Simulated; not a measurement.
# CuO2: magnetic states

This session on CuO2 sets out to find which magnetic order is lowest.

Method: DFT PBEsol, scalar-relativistic, plane waves, PAW for the base; runs at other levels say so in their headings and inputs.

1 further run of the same task is left out (it didn't finish). Runs told in other sessions of the task aren't counted.

### 1 The structure to begin with

It takes space group Pmmm (No. 47, orthorhombic). Conventional cell: a = 2.421 Å, b = 6.446 Å, c = 7.067 Å, α = 90.00°, β = 90.00°, γ = 90.00°. Cu (site symmetry mmm) is surrounded by 2 Cu at 2.42 Å. O (site symmetry mm2) is surrounded by 1 O at 1.24 Å.

As a file:

```cif
data_structure
_symmetry_space_group_name_H-M 'Pmmm'
_symmetry_Int_Tables_number 47
_cell_length_a 2.4213
_cell_length_b 6.4460
_cell_length_c 7.0670
_cell_angle_alpha 90.000
_cell_angle_beta 90.000
_cell_angle_gamma 90.000
_cell_volume 110.30
loop_
_atom_site_label
_atom_site_type_symbol
_atom_site_symmetry_multiplicity
_atom_site_Wyckoff_symbol
_atom_site_fract_x
_atom_site_fract_y
_atom_site_fract_z
_atom_site_occupancy
Cu1 Cu 1 e 0.00000 0.50000 0.00000 1
O1 O 2 r 0.00000 0.50000 0.41243 1
```

The structure comes from the Materials Project (structure only); it is used as listed.

### 2 The base input

Contents of input.yaml:

```yaml
crystal:
  lattice:
    - [2.421291, 0.0, 0.0]
    - [0.0, 6.445952, 0.0]
    - [0.0, 0.0, 7.067043]
  atoms:
    - { symbol: Cu, position: [0.0, 0.5, 0.0] }
    - { symbol: O, position: [0.0, 0.5, 0.412435], spin: 0.36 }
    - { symbol: O, position: [0.0, 0.5, 0.587565], spin: 0.36 }
basis:
  ecutwfc: 420
kpoints:
  mp_grid: { grid: [18, 8, 6] }
hamiltonian:
  xc: pbesol
scf:
  occupations: { method: gaussian, width: 0.1 }
output:
  forces: true
  stress: true
  eigenvalues: true
  populations: true
magnetization:
  spin_polarized: true
```

Its results, from an earlier run: -2567.6007 eV/atom at zero smearing, pressure -1.66 GPa, largest force 1.252 eV/Å, no gap on the mesh, site moments O +0.31 (×2) μB, in 16 SCF cycles and 2.6 min.

### 3 Relaxation, start: no spin polarisation

Contents of input.yaml:

```yaml
crystal:
  lattice:
    - [2.421291, 0.0, 0.0]
    - [0.0, 6.445952, 0.0]
    - [0.0, 0.0, 7.067043]
  atoms:
    - { symbol: Cu, position: [0.0, 0.5, 0.0] }
    - { symbol: O, position: [0.0, 0.5, 0.412435] }
    - { symbol: O, position: [0.0, 0.5, 0.587565] }
basis:
  ecutwfc: 420
kpoints:
  mp_grid: { grid: [18, 8, 6] }
hamiltonian:
  xc: pbesol
scf:
  occupations: { method: gaussian, width: 0.1 }
  lower_state_search: "off"
output:
  forces: true
  stress: true
  eigenvalues: true
relax:
  adjacent_minimum: "off"
  f_tol: 0.01
  max_steps: 60
  cell: { stress_tol: 0.05 }
```

Command:

```sh
dft run input.yaml --threads 1 --pin off --max-ram 2560MiB --backend cpu --events-out ev --progress --plain --runs-dir out
```

Log:

```text
Warning: RAYON_NUM_THREADS=1 ignored (pool sized by the plan → 1); use --threads N
Engine: dft, x86_64-unknown-linux-gnu
Pseudopotentials: kind: paw
Pseudopotential: Cu, paw, valence charge 19, recommended cutoff 420 eV (normal), Cu.paw
Pseudopotential: O, paw, valence charge 6, recommended cutoff 420 eV (normal), O.paw
Functional definition: PBEsol
  exchange = pbesol_x
  correlation = pbesol_c
Crystal: 3 atoms, lattice volume = 110.299 Å³
Basis set: ecut = 420 eV, 2127 PW (Γ), exchange–correlation on 36×90×96 points (8 copies of the dense FFT grid, shifted against one another)
Bands: 20, of which v1, the nominal top of the filled ones, is band 16 counted from 1 (15 counted from 0)
Symmetry: 8 space group operations
Space group: Pmmm (ITA 47), of the structure as read, at distance tolerance 4.8e-5 Å
k-points: 200 of 864
Non-local potential: Cu, projectors of the file, l = 0: 3, l = 1: 2, l = 2: 3, l = 3: 1
Non-local potential: O, projectors of the file, l = 0: 2, l = 1: 2, l = 2: 1
PAW form: soft (Blöchl's): semilocal exchange-correlation on the pseudo side does not see the compensation charge
PAW frozen core: Cu, regenerated for the run's functional, and the local potential with it (the file was generated under x = pbe(κ = 0.804, μ = 0.2195149727645171), c = pbe(β = 0.06672455060314922))
PAW frozen core: O, regenerated for the run's functional, and the local potential with it (the file was generated under x = pbe(κ = 0.804, μ = 0.2195149727645171), c = pbe(β = 0.06672455060314922))
PAW one-centre angular grid: Cu, 590 points (default); XC on 64 Gauss nodes
PAW one-centre angular grid: O, 110 points (default); XC on 64 Gauss nodes
Initial density: superposition of atomic densities (neutral atoms: chi_scale 0, normalization atom), corrected by the library's trained network
Initial wavefunctions: pseudopotential atomic-orbital guess
Functional: x = pbesol(κ = 0.804, μ = 0.12345679012345678), c = pbesol(β = 0.046)
SCF iter   1: F=—  HF=-7702.613453 eV  |F-HF|=—  |Δ(HF+E_count)|=         —  Δρ=9.41e-3  dr2=1.02e-1  ethr=1.77e-3  ⟨swp⟩=5.4  Hψ=19976  notcnv=0
preconditioner: auto → LDOS  [metal: Δε(μ)=0.033 eV  Ē_g=8.287 eV  σ=0.100 eV  W_gap=0.18  n_scr=20 (ndim 8)  ℏωp=16.2 eV  f_vac=0.545  D(μ)=2.86/eV (n_scr^D=20)  β→1.0]
SCF iter   2: F=—  HF=-7702.613470 eV  |F-HF|=—  |Δ(HF+E_count)|=   1.70e-5  Δρ=1.19e-2  dr2=8.64e-2  ethr=3.29e-4  ⟨swp⟩=2.1  Hψ=8608  notcnv=0
SCF iter   3: F=—  HF=-7702.598417 eV  |F-HF|=—  |Δ(HF+E_count)|=   1.51e-2  Δρ=4.02e-3  dr2=2.64e-2  ethr=2.79e-4  ⟨swp⟩=2.0  Hψ=6187  notcnv=0
SCF iter   4: F=—  HF=-7702.601948 eV  |F-HF|=—  |Δ(HF+E_count)|=   3.53e-3  Δρ=1.33e-3  dr2=1.33e-3  ethr=8.53e-5  ⟨swp⟩=2.0  Hψ=4462  notcnv=0
SCF iter   5: F=—  HF=-7702.602345 eV  |F-HF|=—  |Δ(HF+E_count)|=   3.98e-4  Δρ=5.40e-4  dr2=2.52e-4  ethr=4.30e-6  ⟨swp⟩=2.2  Hψ=6451  notcnv=0
SCF iter   6: F=—  HF=-7702.602385 eV  |F-HF|=—  |Δ(HF+E_count)|=   3.95e-5  Δρ=1.87e-4  dr2=3.85e-5  ethr=8.13e-7  ⟨swp⟩=1.5  Hψ=4267  notcnv=0
SCF iter   7: F=—  HF=-7702.602348 eV  |F-HF|=—  |Δ(HF+E_count)|=   3.74e-5  Δρ=6.23e-5  dr2=5.73e-6  ethr=1.24e-7  ⟨swp⟩=1.4  Hψ=4076  notcnv=0
SCF iter   8: F=—  HF=-7702.602348 eV  |F-HF|=—  |Δ(HF+E_count)|=   7.63e-8  Δρ=1.24e-5  dr2=1.46e-7  ethr=1.85e-8  ⟨swp⟩=1.0  Hψ=4000  notcnv=0
SCF iter   9: F=—  HF=-7702.602348 eV  |F-HF|=—  |Δ(HF+E_count)|=   8.22e-9  Δρ=1.06e-5  dr2=1.57e-7  ethr=3.23e-10  ⟨swp⟩=5.7  Hψ=14969  notcnv=0
SCF iter  10: F=-7702.602348 eV  HF=-7702.602348 eV  |F-HF|=6.55e-11  |Δ(HF+E_count)|=   4.36e-9  Δρ=3.97e-7  dr2=8.36e-11  ethr=3.23e-10  ⟨swp⟩=2.0  Hψ=11901  notcnv=0
SCF 1 converged in 10 iterations: F = -7702.602348 eV  dr2 = 8.36e-11
relax step   1: F+E_penalty+E_count = -7702.60234753 eV  Δ(F+E_penalty+E_count) = +0.000e0 eV  max|allowed force component| = 1.115e0 eV/Å  Δτ_max = 0.0000 Å  P = -2.288 GPa  Ω = 110.299 Å³  (10 SCF iters, dr2 threshold 1.00e-7 eV, accepted)
Crystal: 3 atoms, lattice volume = 105.069 Å³
Basis set: ecut = 420 eV, 2057 PW (Γ), exchange–correlation on 36×90×96 points (8 copies of the dense FFT grid, shifted against one another)
Initial density: handed on by an earlier stage of this run
Initial wavefunctions: those handed on with the density
iter 1 solved again at ethr=2.95e-4 eV; its pass at ethr=3.10e-3 eV (dr2=9.15e-2 eV) is discarded
SCF iter   1: F=—  HF=-7702.707411 eV  |F-HF|=—  |Δ(HF+E_count)|=         —  Δρ=1.05e-2  dr2=9.26e-2  ethr=2.95e-4  ⟨swp⟩=1.0  Hψ=23555  notcnv=0
preconditioner: auto → LDOS  [metal: Δε(μ)=0.002 eV  Ē_g=8.557 eV  σ=0.100 eV  W_gap=0.01  n_scr=20 (ndim 8)  ℏωp=16.6 eV  f_vac=0.544  D(μ)=4.54/eV (n_scr^D=28)  β→1.0]
SCF iter   2: F=—  HF=-7702.702274 eV  |F-HF|=—  |Δ(HF+E_count)|=   5.14e-3  Δρ=6.55e-3  dr2=2.68e-2  ethr=2.95e-4  ⟨swp⟩=2.0  Hψ=6187  notcnv=0
SCF iter   3: F=—  HF=-7702.700992 eV  |F-HF|=—  |Δ(HF+E_count)|=   1.28e-3  Δρ=5.07e-3  dr2=3.44e-2  ethr=8.65e-5  ⟨swp⟩=2.0  Hψ=6639  notcnv=0
SCF iter   4: F=—  HF=-7702.702516 eV  |F-HF|=—  |Δ(HF+E_count)|=   1.52e-3  Δρ=6.21e-3  dr2=3.33e-2  ethr=8.65e-5  ⟨swp⟩=1.0  Hψ=4064  notcnv=0
SCF iter   5: F=—  HF=-7702.701475 eV  |F-HF|=—  |Δ(HF+E_count)|=   1.04e-3  Δρ=1.20e-3  dr2=9.39e-4  ethr=8.65e-5  ⟨swp⟩=1.0  Hψ=4184  notcnv=0
SCF iter   6: F=—  HF=-7702.702043 eV  |F-HF|=—  |Δ(HF+E_count)|=   5.68e-4  Δρ=6.33e-4  dr2=4.05e-4  ethr=3.03e-6  ⟨swp⟩=1.5  Hψ=4604  notcnv=0
SCF iter   7: F=—  HF=-7702.702531 eV  |F-HF|=—  |Δ(HF+E_count)|=   4.88e-4  Δρ=5.56e-5  dr2=1.85e-6  ethr=1.31e-6  ⟨swp⟩=1.9  Hψ=4848  notcnv=0
SCF iter   8: F=—  HF=-7702.702534 eV  |F-HF|=—  |Δ(HF+E_count)|=   3.33e-6  Δρ=3.29e-5  dr2=1.06e-6  ethr=5.97e-9  ⟨swp⟩=2.0  Hψ=6420  notcnv=0
SCF iter   9: F=-7702.702534 eV  HF=-7702.702534 eV  |F-HF|=6.67e-8  |Δ(HF+E_count)|=   4.29e-9  Δρ=9.00e-6  dr2=7.95e-8  ethr=9.68e-10  ⟨swp⟩=3.4  Hψ=14941  notcnv=0
SCF 2 converged in 9 iterations: F = -7702.702534 eV  dr2 = 7.95e-8
relax step   2: F+E_penalty+E_count = -7702.70253395 eV  Δ(F+E_penalty+E_count) = -1.002e-1 eV  max|allowed force component| = 4.753e-1 eV/Å  Δτ_max = 0.0025 Å  P = -1.211 GPa  Ω = 105.069 Å³  energy of the carried Pulay correction = +8.981e-3 eV  (9 SCF iters, dr2 threshold 3.00e-7 eV, accepted)
Crystal: 3 atoms, lattice volume = 98.924 Å³
Basis set: ecut = 420 eV, 1969 PW (Γ), exchange–correlation on 36×90×96 points (8 copies of the dense FFT grid, shifted against one another)
iter 1 solved again at ethr=9.46e-4 eV; its pass at ethr=3.10e-3 eV (dr2=2.93e-1 eV) is discarded
SCF iter   1: F=—  HF=-7702.748612 eV  |F-HF|=—  |Δ(HF+E_count)|=         —  Δρ=1.80e-2  dr2=2.93e-1  ethr=9.46e-4  ⟨swp⟩=1.0  Hψ=27625  notcnv=0
preconditioner: auto → LDOS  [metal: Δε(μ)=0.086 eV  Ē_g=8.919 eV  σ=0.100 eV  W_gap=0.40  n_scr=20 (ndim 8)  ℏωp=17.1 eV  f_vac=0.542  D(μ)=4.53/eV (n_scr^D=28)  β→1.0]
SCF iter   2: F=—  HF=-7702.728479 eV  |F-HF|=—  |Δ(HF+E_count)|=   2.01e-2  Δρ=8.90e-3  dr2=4.48e-2  ethr=9.46e-4  ⟨swp⟩=2.1  Hψ=6053  notcnv=0
SCF iter   3: F=—  HF=-7702.731771 eV  |F-HF|=—  |Δ(HF+E_count)|=   3.29e-3  Δρ=8.51e-3  dr2=8.16e-2  ethr=1.45e-4  ⟨swp⟩=2.0  Hψ=6767  notcnv=0
SCF iter   4: F=—  HF=-7702.732558 eV  |F-HF|=—  |Δ(HF+E_count)|=   7.87e-4  Δρ=2.87e-3  dr2=5.27e-3  ethr=1.45e-4  ⟨swp⟩=1.0  Hψ=5094  notcnv=0
SCF iter   5: F=—  HF=-7702.735950 eV  |F-HF|=—  |Δ(HF+E_count)|=   3.39e-3  Δρ=6.62e-4  dr2=1.47e-4  ethr=1.70e-5  ⟨swp⟩=2.1  Hψ=6021  notcnv=0
SCF iter   6: F=—  HF=-7702.737318 eV  |F-HF|=—  |Δ(HF+E_count)|=   1.37e-3  Δρ=6.17e-4  dr2=5.03e-4  ethr=4.73e-7  ⟨swp⟩=2.0  Hψ=7393  notcnv=0
SCF iter   7: F=—  HF=-7702.737374 eV  |F-HF|=—  |Δ(HF+E_count)|=   5.58e-5  Δρ=1.17e-4  dr2=1.85e-5  ethr=4.73e-7  ⟨swp⟩=1.7  Hψ=4661  notcnv=0
iter 8 did not close the SCF: its close was put off until two iterations running show no level that it waits for move by more than its bar (scf_convergence_deferred on its scf_iter line)
SCF iter   8: F=-7702.737373 eV  HF=-7702.737373 eV  |F-HF|=1.09e-7  |Δ(HF+E_count)|=   4.21e-7  Δρ=1.20e-5  dr2=1.02e-7  ethr=9.68e-10  ⟨swp⟩=5.0  Hψ=18924  notcnv=0
SCF iter   9: F=-7702.737373 eV  HF=-7702.737373 eV  |F-HF|=3.55e-9  |Δ(HF+E_count)|=   1.67e-8  Δρ=1.72e-6  dr2=5.71e-9  ethr=3.29e-10  ⟨swp⟩=3.0  Hψ=14566  notcnv=0
SCF 3 converged in 9 iterations: F = -7702.737373 eV  dr2 = 5.71e-9
relax step   3: F+E_penalty+E_count = -7702.73737311 eV  Δ(F+E_penalty+E_count) = -3.484e-2 eV  max|allowed force component| = 1.342e-1 eV/Å  Δτ_max = 0.0035 Å  P = +0.590 GPa  Ω = 98.924 Å³  energy of the carried Pulay correction = +2.011e-2 eV  (9 SCF iters, dr2 threshold 3.00e-7 eV, accepted)
[... from here on, the SCF cycles and remarks between the steps are left out ...]
relax step   4: F+E_penalty+E_count = -7702.73823218 eV  Δ(F+E_penalty+E_count) = -8.591e-4 eV  max|allowed force component| = 6.435e-2 eV/Å  Δτ_max = 0.0067 Å  P = +0.018 GPa  Ω = 103.512 Å³  energy of the carried Pulay correction = +1.174e-2 eV  (10 SCF iters, dr2 threshold 3.00e-7 eV, accepted)
relax step   5: F+E_penalty+E_count = -7702.73895171 eV  Δ(F+E_penalty+E_count) = -7.195e-4 eV  max|allowed force component| = 3.614e-2 eV/Å  Δτ_max = 0.0015 Å  P = -0.005 GPa  Ω = 103.386 Å³  energy of the carried Pulay correction = +1.197e-2 eV  (5 SCF iters, dr2 threshold 2.59e-7 eV, accepted)
relax step   6: F+E_penalty+E_count = -7702.73940547 eV  Δ(F+E_penalty+E_count) = -4.538e-4 eV  max|allowed force component| = 9.663e-2 eV/Å  Δτ_max = 0.0082 Å  P = +0.014 GPa  Ω = 103.710 Å³  energy of the carried Pulay correction = +1.139e-2 eV  (11 SCF iters, dr2 threshold 8.16e-8 eV, accepted)
relax step   7: F+E_penalty+E_count = -7702.73867820 eV  Δ(F+E_penalty+E_count) = +7.273e-4 eV  max|allowed force component| = 4.276e-3 eV/Å  Δτ_max = 0.0060 Å  P = +0.014 GPa  Ω = 104.448 Å³  energy of the carried Pulay correction = +1.008e-2 eV  (7 SCF iters, dr2 threshold 3.00e-7 eV, accepted)
relax step   8: F+E_penalty+E_count = -7702.73877816 eV  Δ(F+E_penalty+E_count) = -9.996e-5 eV  max|allowed force component| = 3.171e-3 eV/Å  Δτ_max = 0.0008 Å  P = +0.016 GPa  Ω = 104.422 Å³  energy of the carried Pulay correction = +1.012e-2 eV  (7 SCF iters, dr2 threshold 6.76e-9 eV, accepted)
relax step   9: F+E_penalty+E_count = -7702.73829292 eV  Δ(F+E_penalty+E_count) = +4.852e-4 eV  max|allowed force component| = 1.716e-2 eV/Å  Δτ_max = 0.0059 Å  P = +0.013 GPa  Ω = 104.801 Å³  energy of the carried Pulay correction = +9.453e-3 eV  (13 SCF iters, accepted)
relax step  10: F+E_penalty+E_count = -7702.73753345 eV  Δ(F+E_penalty+E_count) = +7.595e-4 eV  max|allowed force component| = 8.604e-4 eV/Å  Δτ_max = 0.0006 Å  P = -0.004 GPa  Ω = 105.239 Å³  energy of the carried Pulay correction = +8.683e-3 eV  (8 SCF iters, dr2 threshold 1.84e-8 eV, accepted)
relax step  11: F+E_penalty+E_count = -7702.73194904 eV  Δ(F+E_penalty+E_count) = +5.584e-3 eV  max|allowed force component| = 2.932e-4 eV/Å  Δτ_max = 0.0000 Å  P = -0.086 GPa  Ω = 105.239 Å³  stress off target by 1.77e-1 GPa  SCF on the basis re-selected at this cell (its energy is not comparable with the rows above)  (9 SCF iters)
relax step  12: F+E_penalty+E_count = -7702.73411737 eV  Δ(F+E_penalty+E_count) = -2.168e-3 eV  max|allowed force component| = 6.671e-3 eV/Å  Δτ_max = 0.0041 Å  P = +0.003 GPa  Ω = 104.061 Å³  energy of the carried Pulay correction = +1.862e-3 eV  (8 SCF iters, dr2 threshold 7.83e-8 eV, accepted)
relax step  13: F+E_penalty+E_count = -7702.73439542 eV  Δ(F+E_penalty+E_count) = -2.781e-4 eV  max|allowed force component| = 4.898e-3 eV/Å  Δτ_max = 0.0035 Å  P = +0.005 GPa  Ω = 103.751 Å³  energy of the carried Pulay correction = +2.080e-3 eV  (10 SCF iters, accepted)
Basis set: ecut = 420 eV, 2037 PW (Γ), exchange–correlation on 32×90×96 points (8 copies of the dense FFT grid, shifted against one another)
iter 1 solved again at ethr=1.25e-7 eV; its pass at ethr=3.10e-3 eV (dr2=3.88e-5 eV) is discarded
SCF iter   1: F=—  HF=-7702.732567 eV  |F-HF|=—  |Δ(HF+E_count)|=         —  Δρ=7.81e-5  dr2=2.07e-6  ethr=1.25e-7  ⟨swp⟩=2.9  Hψ=29322  notcnv=0
preconditioner: auto → LDOS  [metal: Δε(μ)=0.008 eV  Ē_g=8.790 eV  σ=0.100 eV  W_gap=0.04  n_scr=20 (ndim 8)  ℏωp=16.7 eV  f_vac=0.549  D(μ)=3.33/eV (n_scr^D=20)  β→1.0]
SCF iter   2: F=—  HF=-7702.732436 eV  |F-HF|=—  |Δ(HF+E_count)|=   1.31e-4  Δρ=1.38e-4  dr2=2.31e-5  ethr=6.66e-9  ⟨swp⟩=2.0  Hψ=6263  notcnv=0
SCF iter   3: F=—  HF=-7702.732435 eV  |F-HF|=—  |Δ(HF+E_count)|=   8.67e-7  Δρ=3.04e-5  dr2=1.57e-6  ethr=6.66e-9  ⟨swp⟩=2.0  Hψ=4921  notcnv=0
SCF iter   4: F=—  HF=-7702.732436 eV  |F-HF|=—  |Δ(HF+E_count)|=   3.75e-7  Δρ=6.69e-5  dr2=3.90e-6  ethr=5.07e-9  ⟨swp⟩=2.0  Hψ=5170  notcnv=0  recentre
SCF iter   5: F=—  HF=-7702.732435 eV  |F-HF|=—  |Δ(HF+E_count)|=   2.26e-7  Δρ=6.41e-6  dr2=4.46e-8  ethr=5.07e-9  ⟨swp⟩=2.0  Hψ=4772  notcnv=0
SCF iter   6: F=—  HF=-7702.732435 eV  |F-HF|=—  |Δ(HF+E_count)|=   1.46e-8  Δρ=9.09e-7  dr2=8.35e-10  ethr=1.44e-10  ⟨swp⟩=1.8  Hψ=4881  notcnv=0
SCF iter   7: F=—  HF=-7702.732435 eV  |F-HF|=—  |Δ(HF+E_count)|=  8.19e-11  Δρ=2.23e-7  dr2=5.16e-11  ethr=2.69e-12  ⟨swp⟩=1.7  Hψ=4243  notcnv=0
SCF iter   8: F=-7702.732435 eV  HF=-7702.732435 eV  |F-HF|=3.64e-12  |Δ(HF+E_count)|=  1.64e-11  Δρ=7.02e-8  dr2=4.84e-12  ethr=1.00e-12  ⟨swp⟩=5.0  Hψ=16044  notcnv=0
SCF 14 converged in 8 iterations: F = -7702.732435 eV  dr2 = 4.84e-12
relax step  14: F+E_penalty+E_count = -7702.73243541 eV  Δ(F+E_penalty+E_count) = +1.960e-3 eV  max|allowed force component| = 5.804e-3 eV/Å  Δτ_max = 0.0000 Å  P = -0.011 GPa  Ω = 103.751 Å³  stress off target by 2.14e-2 GPa  SCF on the basis re-selected at this cell (its energy is not comparable with the rows above)  (8 SCF iters)
basis re-selected at this cell: Δ(F+E_penalty+E_count) = +1.960e-3 eV, ΔP = -0.016 GPa vs the last step (what re-selecting the basis moved, of the pressure what is left beyond the Pulay correction that the steps carried, after the strain that the cell walked since its last selection, with what the two solves' SCF thresholds leave and, on support functions, any second-order correction that the steps lacked; it is no measure of the basis error at this ecutwfc). The dense FFT grid was sized anew with the basis: this SCF ran on 16×45×48 points, the steps before it on 16×45×50, so part of this shift can come from that change (see relax.cell in the input reference). This SCF's stress stands 2.14e-2 GPa from its target on what of the cell is left free (relax.cell.stress_tol is 5.00e-2 GPa) and its largest allowed force component is 5.80e-3 eV/Å (relax.f_tol is 1.00e-2 eV/Å): within both
SCF converged after 8 iterations
Free energy (F): -7702.732435 eV
Harris-Foulkes:  -7702.732435 eV  (|F-HF|=3.64e-12)
Internal energy: -7702.715756 eV  (E = F + TS)
E sigma→0 (E₀):  -7702.724096 eV
Entropy (-TS):   -0.016679 eV (-5.560 meV/atom)
Fermi energy:    -1.290446 eV
--- Per-component energies (eV) ---
  E_band       = -804.199190
  E_kinetic    = 642.113270
  E_local      = -9842.320046  (includes V_loc(G=0)·N_el)
  E_nonlocal   = 500.751946
  E_hartree    = 4362.309190
  E_xc         = -226.797927
  E_vxc        = -291.584699  (∫ρ·V_xc dr)
  E_paw        = -1939.380108  (= ΣΔE_a)
  E_vpaw       = -537.783093  (= ΣTr[D̂ρ^β])
  E_aug_tail   = 0.004901  (compensation charges beyond the density's cutoff)
  E_ewald      = -1199.673759
  E_core_change = 0.276778  (= ΣΔE_core)
  E_smearing   = -0.016679  (= −TS)
  E_closure    = 0.000000  (closes the sum)
  Σ components = -7702.732435   (vs F -7702.732435, Δ=0.00e0)
--- Forces (eV/Å), atoms counted from 1 ---
  atom   1  Cu     0.00000000     0.00000000     0.00000000
  atom   2  O     -0.00000000    -0.00000000    -0.00580421
  atom   3  O      0.00000000     0.00000000     0.00580421
  max |Σ_I F_I| component: 1.76e-28 eV/Å
--- Stress (GPa, compression-positive) ---
       -0.000779      -0.000000      -0.000000
       -0.000000      -0.011001       0.000000
       -0.000000       0.000000      -0.021441
  P = ⅓ Tr σ = -0.0111 GPa (-0.111 kbar)
--- Band table (eV; the first three rows and the last of 200) ---
  k-point 0: bands = ["-111.6581", "-69.2931", "-69.1170", "-69.1136", "-28.3536", "-16.0226", "-9.3851", "-8.7757", "-5.4880", "-4.7178", "-2.2977", "-2.2613", "-2.0359", "-1.7417", "-1.3431", "-1.3401", "0.8457", "2.1868", "2.1880", "3.9260"]
  k-point 1: bands = ["-111.6581", "-69.2931", "-69.1170", "-69.1136", "-28.3536", "-16.0235", "-9.3746", "-8.7759", "-5.4881", "-4.7306", "-2.2766", "-2.2695", "-2.0838", "-1.7723", "-1.3431", "-1.3399", "0.8456", "2.2191", "2.3331", "4.0412"]
  k-point 2: bands = ["-111.6581", "-69.2931", "-69.1170", "-69.1136", "-28.3536", "-16.0254", "-9.3535", "-8.7760", "-5.4883", "-4.7570", "-2.3013", "-2.2249", "-2.1558", "-1.8424", "-1.3431", "-1.3395", "0.8450", "2.2849", "2.6150", "4.3896"]
  k-point 199: bands = ["-111.6307", "-69.5283", "-69.0941", "-69.0907", "-27.2666", "-14.4989", "-10.5429", "-8.1179", "-7.6155", "-3.3080", "-3.1485", "-3.1427", "-1.7838", "-1.7800", "-1.3912", "-0.8572", "3.0507", "6.0212", "8.7857", "9.6506"]
--- Relaxed structure (12 steps of the walk, 12 accepted, 2 SCFs on fresh bases) ---
  F+E_penalty+E_count = -7702.73243541 eV   max|allowed force component| = 5.804e-3 eV/Å   (the final SCF, on the basis selected at the relaxed cell)
  cell:  # Å, volume = 103.7512 Å³
    - [2.251882072936455, 0.0, 0.0]
    - [0.0, 6.467663131293304, 0.0]
    - [0.0, 0.0, 7.123612410532009]
  atoms:
    - { symbol: Cu, position: [-9.114124357393257e-35, 0.5, 1.2273333245438063e-19] }
    - { symbol: O, position: [1.952079726001683e-33, 0.5, 0.41471897820040843] }
    - { symbol: O, position: [-1.8609384824277505e-33, 0.5, 0.5852810217995916] }
```

Run time: 13 min. Hardware: 1 thread of Intel Xeon at 2.50GHz (Skylake/Cascade Lake), shared host; peak memory 0.66 GiB.

Step by step:

| step | E - E(step 1) (eV/cell) | largest force component (eV/Å) | pressure (GPa) | volume (Å³) |
| --- | --- | --- | --- | --- |
| 1 | 0.0000 | 1.1155 | -2.29 | 110.30 |
| 2 | -0.1002 | 0.4753 | -1.21 | 105.07 |
| 3 | -0.1350 | 0.1342 | 0.59 | 98.92 |
| 4 | -0.1359 | 0.0643 | 0.02 | 103.51 |
| 5 | -0.1366 | 0.0361 | 0.00 | 103.39 |
| 6 | -0.1371 | 0.0966 | 0.01 | 103.71 |
| 7 | -0.1363 | 0.0043 | 0.01 | 104.45 |
| 8 | -0.1364 | 0.0032 | 0.02 | 104.42 |
| 9 | -0.1359 | 0.0172 | 0.01 | 104.80 |
| 10 | -0.1352 | 0.0009 | 0.00 | 105.24 |
| 11 | -0.1296 | 0.0003 | -0.09 | 105.24 |
| 12 | -0.1318 | 0.0067 | 0.00 | 104.06 |
| 13 | -0.1320 | 0.0049 | 0.01 | 103.75 |
| 14 | -0.1301 | 0.0058 | -0.01 | 103.75 |

Step 1 is the start. Steps 11, 14 each repeat the geometry before them on a plane-wave basis chosen anew, so the energy can jump there without any move. The walk judges its steps with a correction for the finite basis (Pulay term) that this column leaves out, so accepted steps can climb here and lower ones be refused.

|  | before | after | change |
| --- | --- | --- | --- |
| a (Å) | 2.421 | 2.252 | -7.0 % |
| b (Å) | 6.446 | 6.468 | +0.3 % |
| c (Å) | 7.067 | 7.124 | +0.8 % |
| volume (Å³/atom) | 36.77 | 34.58 | -5.9 % |
| shortest distance (Å) | 1.238 | 1.215 | -1.8 % |
| space group (0.01 Å) | Pmmm | Pmmm | same |

The run keeps the 8 symmetry operations of the start, so it could not have lowered the symmetry.

Read-out: -2567.5747 eV/atom at zero smearing, volume 34.58 Å³/atom and no gap on the mesh.

These runs hit the time limit and are left out: ferromagnetic.

(Part 1 of 2 ends here.)
